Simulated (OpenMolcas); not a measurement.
# Pt⁵⁺ among point charges: CASSCF and CASPT2 levels and susceptibility, part 2 of 2

Aim: the splitting of the states of Pt⁵⁺ in the field of 4 point charges, its lowest levels with spin-orbit coupling and its magnetic susceptibility.

OpenMolcas 26.06; ANO-RCC-VDZP, DKH2, active space 5 electrons in 5 orbitals (5d), orbitals: per spin and parity. Surroundings: 4 point charges of -2 e arranged as a square (D4h), 1.84 Å from the ion.

## Step 7: CASPT2: IPEA 0.25, imaginary shift 0.1 (closed shells correlated: 5s 5p)

Contents of a.inp:

```
>>> COPY JOB001 $Project.JobIph
&CASPT2
Multistate=1 1
Frozen=14 16
IPEA=0.25
Imaginary=0.1
MaxIter=60
WThr=0.0 0.3 0.05
PrWF=0.5
NoMix
>>> COPY JOB002 $Project.JobIph
&CASPT2
Multistate=24 1 2 3 4 5 6 7 8 9 10 11 12 13 14 15 16 17 18 19 20 21 22
23 24
NoMult
Frozen=14 16
IPEA=0.25
Imaginary=0.1
MaxIter=60
WThr=0.0 0.3 0.05
PrWF=0.5
NoMix
>>> COPY JOB003 $Project.JobIph
&CASPT2
Multistate=75 1 2 3 4 5 6 7 8 9 10 11 12 13 14 15 16 17 18 19 20 21 22
23 24 25 26 27 28 29 30 31 32 33 34 35 36 37 38 39 40 41 42 43 44 45 46
47 48 49 50 51 52 53 54 55 56 57 58 59 60 61 62 63 64 65 66 67 68 69 70
71 72 73 74 75
NoMult
Frozen=14 16
IPEA=0.25
Imaginary=0.1
MaxIter=60
WThr=0.0 0.3 0.05
PrWF=0.5
NoMix
```

On the command line:

```
> OMP_NUM_THREADS=1 MOLCAS_MEM=1689 MOLCAS_PROJECT=a pymolcas a.inp > a.log
```

The log of the run:

```text
Orbital specifications:
      -----------------------

      Symmetry species                           1   2
                                                ag  au
      Frozen orbitals                           14  16
      Inactive orbitals                          1   3
      Active orbitals                            5   0
      Secondary orbitals                         7  13
      Deleted orbitals                           0   0
      Number of basis functions                 27  32
Type of calculation                        SS-CASPT2
      Fock operator                              state-specific
      IPEA shift                                 0.25
      Real shift                                 0.00
      Imaginary shift                            0.10
      The input orbitals will be transformed to quasi-canonical
Reference energy:      -18401.8420751878
      E2 (Non-variational):      -0.1735309683
      Shift correction:          -0.0000679359
      E2 (Variational):          -0.1735989042
      Total energy:          -18402.0156740920
      Residual norm:              0.0000001223
      Reference weight:           0.96788
      Contributions to the CASPT2 correlation energy
      Active & Virtual Only:         -0.0373422062
      One Inactive Excited:          -0.0899644414
      Two Inactive Excited:          -0.0462243207
::    CASPT2 Root  1     Total energy: -18402.01567409
Orbital specifications:
      -----------------------

      Symmetry species                           1   2
                                                ag  au
      Frozen orbitals                           14  16
      Inactive orbitals                          1   3
      Active orbitals                            5   0
      Secondary orbitals                         7  13
      Deleted orbitals                           0   0
      Number of basis functions                 27  32
Type of calculation                        SS-CASPT2
      Fock operator                              state-specific
      IPEA shift                                 0.25
      Real shift                                 0.00
      Imaginary shift                            0.10
      The input orbitals will be transformed to quasi-canonical
Reference energy:      -18401.7972058453
      E2 (Non-variational):      -0.1865645014
      Shift correction:          -0.0000796388
      E2 (Variational):          -0.1866441402
      Total energy:          -18401.9838499855
      Residual norm:              0.0000006939
      Reference weight:           0.96491
      Contributions to the CASPT2 correlation energy
      Active & Virtual Only:         -0.0459823344
      One Inactive Excited:          -0.0905635205
      Two Inactive Excited:          -0.0500186465
Reference energy:      -18401.7860266188
      E2 (Non-variational):      -0.1838921414
      Shift correction:          -0.0000770237
      E2 (Variational):          -0.1839691651
      Total energy:          -18401.9699957838
      Residual norm:              0.0000006881
      Reference weight:           0.96571
      Contributions to the CASPT2 correlation energy
      Active & Virtual Only:         -0.0441699575
      One Inactive Excited:          -0.0897607113
      Two Inactive Excited:          -0.0499614726
::    CASPT2 Root  1     Total energy: -18401.98384999
::    CASPT2 Root  2     Total energy: -18401.96999578
::    CASPT2 Root  3     Total energy: -18401.96999579
::    CASPT2 Root  4     Total energy: -18401.94039414
::    CASPT2 Root  5     Total energy: -18401.92699326
::    CASPT2 Root  6     Total energy: -18401.92699326
::    CASPT2 Root  7     Total energy: -18401.92392900
::    CASPT2 Root  8     Total energy: -18401.89938327
::    CASPT2 Root  9     Total energy: -18401.89938327
::    CASPT2 Root 10     Total energy: -18401.88987368
::    CASPT2 Root 11     Total energy: -18401.88928548
::    CASPT2 Root 12     Total energy: -18401.87728743
::    CASPT2 Root 13     Total energy: -18401.87637623
::    CASPT2 Root 14     Total energy: -18401.86969705
::    CASPT2 Root 15     Total energy: -18401.84036425
::    CASPT2 Root 16     Total energy: -18401.83480669
::    CASPT2 Root 17     Total energy: -18401.83480671
::    CASPT2 Root 18     Total energy: -18401.80052396
::    CASPT2 Root 19     Total energy: -18401.76591157
::    CASPT2 Root 20     Total energy: -18401.76591158
::    CASPT2 Root 21     Total energy: -18401.73470081
::    CASPT2 Root 22     Total energy: -18401.71775251
::    CASPT2 Root 23     Total energy: -18401.71775252
::    CASPT2 Root 24     Total energy: -18401.68417692
Orbital specifications:
      -----------------------

      Symmetry species                           1   2
                                                ag  au
      Frozen orbitals                           14  16
      Inactive orbitals                          1   3
      Active orbitals                            5   0
      Secondary orbitals                         7  13
      Deleted orbitals                           0   0
      Number of basis functions                 27  32
Type of calculation                        SS-CASPT2
      Fock operator                              state-specific
      IPEA shift                                 0.25
      Real shift                                 0.00
      Imaginary shift                            0.10
      The input orbitals will be transformed to quasi-canonical
Reference energy:      -18401.7264293470
      E2 (Non-variational):      -0.1900837311
      Shift correction:          -0.0000822586
      E2 (Variational):          -0.1901659897
      Total energy:          -18401.9165953367
      Residual norm:              0.0000004385
      Reference weight:           0.96426
      Contributions to the CASPT2 correlation energy
      Active & Virtual Only:         -0.0472076564
      One Inactive Excited:          -0.0921663362
      Two Inactive Excited:          -0.0507097385
Reference energy:      -18401.7222321601
      E2 (Non-variational):      -0.1923114119
      Shift correction:          -0.0000930872
      E2 (Variational):          -0.1924044991
      Total energy:          -18401.9146366591
      Residual norm:              0.0000005842
      Reference weight:           0.96298
      Contributions to the CASPT2 correlation energy
      Active & Virtual Only:         -0.0487666792
      One Inactive Excited:          -0.0929031433
      Two Inactive Excited:          -0.0506415893
::    CASPT2 Root  1     Total energy: -18401.91659534
::    CASPT2 Root  2     Total energy: -18401.91463666
::    CASPT2 Root  3     Total energy: -18401.91463666
::    CASPT2 Root  4     Total energy: -18401.90975971
::    CASPT2 Root  5     Total energy: -18401.91105725
::    CASPT2 Root  6     Total energy: -18401.90352617
::    CASPT2 Root  7     Total energy: -18401.90352616
::    CASPT2 Root  8     Total energy: -18401.89973265
::    CASPT2 Root  9     Total energy: -18401.90489857
::    CASPT2 Root 10     Total energy: -18401.89476832
::    CASPT2 Root 11     Total energy: -18401.89476833
::    CASPT2 Root 12     Total energy: -18401.88206558
::    CASPT2 Root 13     Total energy: -18401.86979888
::    CASPT2 Root 14     Total energy: -18401.86979888
::    CASPT2 Root 15     Total energy: -18401.86899002
::    CASPT2 Root 16     Total energy: -18401.86425589
::    CASPT2 Root 17     Total energy: -18401.85677318
::    CASPT2 Root 18     Total energy: -18401.85819736
::    CASPT2 Root 19     Total energy: -18401.85819736
::    CASPT2 Root 20     Total energy: -18401.85247557
::    CASPT2 Root 21     Total energy: -18401.85701358
::    CASPT2 Root 22     Total energy: -18401.85428466
::    CASPT2 Root 23     Total energy: -18401.84253861
::    CASPT2 Root 24     Total energy: -18401.83851952
::    CASPT2 Root 25     Total energy: -18401.83851952
::    CASPT2 Root 26     Total energy: -18401.83775626
::    CASPT2 Root 27     Total energy: -18401.83518362
::    CASPT2 Root 28     Total energy: -18401.83518362
::    CASPT2 Root 29     Total energy: -18401.82191472
::    CASPT2 Root 30     Total energy: -18401.81925205
```

This run: 6.6 s of run time, 1 thread of Arm Neoverse V2, shared host.

SS-CASPT2: lowest energy less the reference's lowest, -0.1736 hartree; reference weights 0.959 to 0.968.

States without spin-orbit coupling:

```csv
state,degeneracy,E (cm-1),free-ion L (%)
6A1,1,0,S (100)
4B1,1,6985,F (38)
4E,2,10025,G (42)
4B2,1,16522,G (48)
4E,2,19463,G (37)
4A2,1,20136,G (64)
2A1,1,21745,G (43)
2E,2,22175,G (35)
2A1,1,22961,G (34)
2A2,1,23246,H (31)
2B1,1,24312,G (33)
2E,2,24614,I (33)
2B2,1,25446,I (46)
4E,2,25523,G (80)
2E,2,26536,F (61)
4A1,1,27610,G (100)
4A1,1,27739,G (95)
2B2,1,29324,F (46)
4B1,1,30372,G (50)
4B2,1,30572,D (55)
2E,2,32016,I (51)
4A1,1,32038,D (95)
2A2,1,32193,F (61)
2A1,1,33232,I (46)
```

With spin-orbit coupling:

```csv
E (cm-1),Degeneracy,Label,2S+1,g
0,2,E1/2,4,1.44 4.93 4.93
1760,2,E3/2,6,2.50 2.50 3.84
3640,2,E3/2,6,2.51 2.51 7.86
7810,2,E1/2,4,0.92 2.05 2.05
9800,2,E3/2,4,0.07 4.45 4.45
10440,2,E1/2,4,1.65 1.65 3.44
13630,2,E3/2,4,0.43 0.43 0.76
15590,2,E3/2,4,1.09 2.99 2.99
15630,2,E1/2,4,0.55 0.55 5.60
20460,2,E1/2,4,0.29 3.05 3.05
20970,2,E3/2,4,1.57 1.57 2.84
21180,2,E3/2,4,0.56 1.47 1.47
22920,2,E1/2,4,2.05 2.05 3.82
23540,2,E1/2,4,1.24 1.24 4.63
23700,2,E1/2,4,0.43 0.43 1.81
24520,2,E3/2,4,1.11 1.56 1.56
25410,2,E3/2,2,0.51 2.17 2.17
26050,2,E1/2,2,0.30 4.71 4.71
26910,2,E1/2,4,1.86 2.06 2.06
28180,2,E3/2,4,1.18 1.18 3.17
28830,2,E3/2,4,0.80 1.45 1.45
29090,2,E1/2,4,1.39 1.39 1.61
30060,2,E1/2,2,0.33 2.82 2.82
31740,2,E3/2,4,0.39 0.39 0.66
```

Powder χT (cm³ K/mol): 1.59 at 2 K, 1.59 at 5 K, 1.59 at 10 K, 1.61 at 20 K, 1.64 at 50 K, 1.70 at 100 K, 1.76 at 150 K, 1.81 at 200 K, 1.87 at 250 K, 1.93 at 300 K.

## Step 8: The methods side by side

A. CASSCF
B. SS-CASPT2, IPEA 0.25, imaginary shift 0.1 (closed shells correlated: 5s 5p)

```csv
method,ground state,first gap with spin-orbit (cm-1),χT at 300 K
A,6A1,1367.1,2.26
B,6A1,1759.2,1.93
```

## Step 9: Results

The summary covers parts 1 to 2.

| quantity | value |
| --- | --- |
| method | SS-CASPT2, IPEA 0.25, imaginary shift 0.1 (closed shells correlated: 5s 5p) |
| spin-free ground state | 6A1, 1-fold in its orbital part |
| lowest level | 2-fold E1/2, g = 1.44, 4.93, 4.93 |
| next level | 1759.2 cm⁻¹ |
| χT at 300 K | 1.93 cm³ K/mol |
| effective moment at 300 K | 3.93 μB |

Cost by method:

```csv
method,time of its own steps,time with the reference
A. CASSCF,22 s,22 s
"B. SS-CASPT2, IPEA 0.25, imaginary shift 0.1, +5s 5p",6.6 s,28 s
```

Times are of one thread on a shared host.

**Reading.** The spin-free ground state (6A1) comes to 100 % from free-ion S terms and keeps the highest spin of the shell. χT at 300 K is 1.93, against 4.39 cm³ K/mol for the spin alone, so spin-orbit coupling lowers it. An active space of the d shell alone favours high spin; real ions in strong fields can be low spin. The field of point charges can differ much from that of real complexes. With metal d orbitals alone active, the gaps between spin states are rough; where two lie within a few thousand cm-1, their order is open. This is an electrostatic model: the charges have no orbitals.
